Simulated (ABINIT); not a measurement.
# CrSBr: band structure with LDA

**Measured values to compare with.**

From “Large Exciton Binding Energy in the Bulk van der Waals Magnet CrSBr”, 2024, arxiv:2403.13897, for a bulk crystal of CrSBr: band gap 1.5 ± 0.2 eV.

The system is CrSBr.

```xyz
6
Lattice="3.5405 0.0000 0.0000 0.0000 4.7555 0.0000 0.0000 0.0000 8.3940" Properties=species:S:1:pos:R:3 pbc="T T T"
Br    1.7702    2.3777    2.8040
Br    0.0000    0.0000    5.5901
Cr    0.0000    2.3777    1.0178
Cr    1.7702    0.0000    7.3762
S     0.0000    0.0000    0.5918
S     1.7702    2.3777    7.8023
```

The cell is a database's computed one.

```
Program             : ABINIT 10.8.3 (patched build)
Task                : band structure
Functional          : LDA
Potentials or basis : JTH PAW LDA v2.0
Cutoff              : 626 eV
k mesh              : 5 × 4 × 2
Occupations         : fermi-dirac, width 0.05 eV
Spin                : collinear spin, ferromagnetic start
Starting moments    : [0.0, 0.0, 3.0, 3.0, 0.0, 0.0] μB
Fine-grid cutoff    : 1224.51 eV
```

```yaml
Pressure: -4.8 GPa
Largest_force: 0.437 eV/Å
Band_gap_on_the_k_mesh: 0.09 eV, direct
Band_gap_along_the_path: 0.09 eV, direct
Net_moment: 6.00 μB per cell
Site_moments: Br +0.02; Cr +2.73; S -0.08 μB
Valence_electrons_inside_the_program's_atomic_spheres: Br 4.94, 4.93; Cr 12.00; S 3.58, 3.59
```

Forces in eV/Å, atoms in the order of the input:
```
Br   0.000  0.000 -0.374
Br   0.000  0.000  0.374
Cr   0.000  0.000 -0.152
Cr   0.000  0.000  0.152
S    0.000  0.000 -0.437
S    0.000  0.000  0.437
```

Stress tensor (GPa, compression positive):
```
-5.05  0.00  0.00
 0.00 -5.00  0.00
 0.00  0.00 -4.40
```

Levels at the corners of the path, in eV from the valence-band top:
Spin up:
| point | band 27 | band 28 | band 29 | band 30 | band 31 | band 32 | band 33 | band 34 |
| --- | --- | --- | --- | --- | --- | --- | --- | --- |
| Γ | -1.06 | -0.89 | -0.32 | -0.20 | 0.21 | 0.29 | 1.57 | 1.71 |
| X | -0.86 | -0.86 | -0.56 | -0.56 | 0.17 | 0.17 | 1.53 | 1.53 |
| S | -0.83 | -0.83 | -0.54 | -0.54 | 1.70 | 1.70 | 2.16 | 2.16 |
| Y | -0.62 | -0.62 | -0.47 | -0.47 | 1.88 | 1.88 | 2.14 | 2.14 |
| Γ | -1.06 | -0.89 | -0.32 | -0.20 | 0.21 | 0.29 | 1.57 | 1.71 |
| Z | -1.06 | -0.99 | -0.53 | 0.00 | 0.09 | 0.40 | 1.65 | 1.67 |
| U | -0.86 | -0.86 | -0.54 | -0.54 | 0.17 | 0.17 | 1.53 | 1.53 |
| R | -0.84 | -0.84 | -0.59 | -0.59 | 1.59 | 1.59 | 2.08 | 2.08 |
| T | -0.62 | -0.62 | -0.57 | -0.57 | 1.87 | 1.87 | 2.05 | 2.05 |
| Z | -1.06 | -0.99 | -0.53 | 0.00 | 0.09 | 0.40 | 1.65 | 1.67 |
Spin down:
| point | band 20 | band 21 | band 22 | band 23 | band 24 | band 25 | band 26 | band 27 | band 28 | band 29 |
| --- | --- | --- | --- | --- | --- | --- | --- | --- | --- | --- |
| Γ | -2.60 | -2.19 | -1.36 | -0.83 | -0.76 | 0.75 | 0.82 | 0.96 | 1.65 | 1.82 |
| X | -2.90 | -2.20 | -2.20 | -1.97 | -1.97 | 1.04 | 1.04 | 1.59 | 1.59 | 1.64 |
| S | -3.06 | -2.71 | -2.71 | -2.04 | -2.04 | 1.31 | 1.31 | 1.80 | 1.80 | 1.85 |
| Y | -2.69 | -1.85 | -1.85 | -1.80 | -1.80 | 0.84 | 0.84 | 1.65 | 1.65 | 1.88 |
| Γ | -2.60 | -2.19 | -1.36 | -0.83 | -0.76 | 0.75 | 0.82 | 0.96 | 1.65 | 1.82 |
| Z | -2.26 | -2.07 | -2.04 | -0.92 | -0.83 | 0.80 | 0.83 | 0.95 | 1.65 | 1.73 |
| U | -2.98 | -2.22 | -2.22 | -1.98 | -1.98 | 1.09 | 1.09 | 1.61 | 1.61 | 1.61 |
| R | -3.04 | -2.83 | -2.83 | -1.94 | -1.94 | 1.27 | 1.28 | 1.73 | 1.73 | 1.85 |
| T | -2.93 | -1.84 | -1.84 | -1.26 | -1.26 | 0.83 | 0.83 | 1.64 | 1.64 | 1.80 |
| Z | -2.26 | -2.07 | -2.04 | -0.92 | -0.83 | 0.80 | 0.83 | 0.95 | 1.65 | 1.73 |

Run time: 4.5 min on 4 MPI ranks on Intel(R) Xeon(R) 6975P-C (Granite Rapids) (shared host), peak memory 1.2 GiB a rank.

Against the measured gap of CrSBr, 1.5 eV (quoted in “Large Exciton Binding Energy in the Bulk van der Waals Magnet CrSBr”, 2024, arxiv:2403.13897), the calculated 0.09 eV is off by -1.41 eV. So large a miss can be the level of theory's own, or it may mean another phase, state or a wrong row. Spin-orbit coupling on Br is left out. The value is that of LDA, without temperature or zero-point motion. Semilocal functionals fall short of measured gaps as a rule. The run's magnetic order (collinear spin, ferromagnetic start) needn't be the measured crystal's. The cell is a database's relaxed one, not the measured one, which moves gaps too.

Caveat: only a ferromagnetic start was run, and an antiferromagnetic order may lie lower in energy.
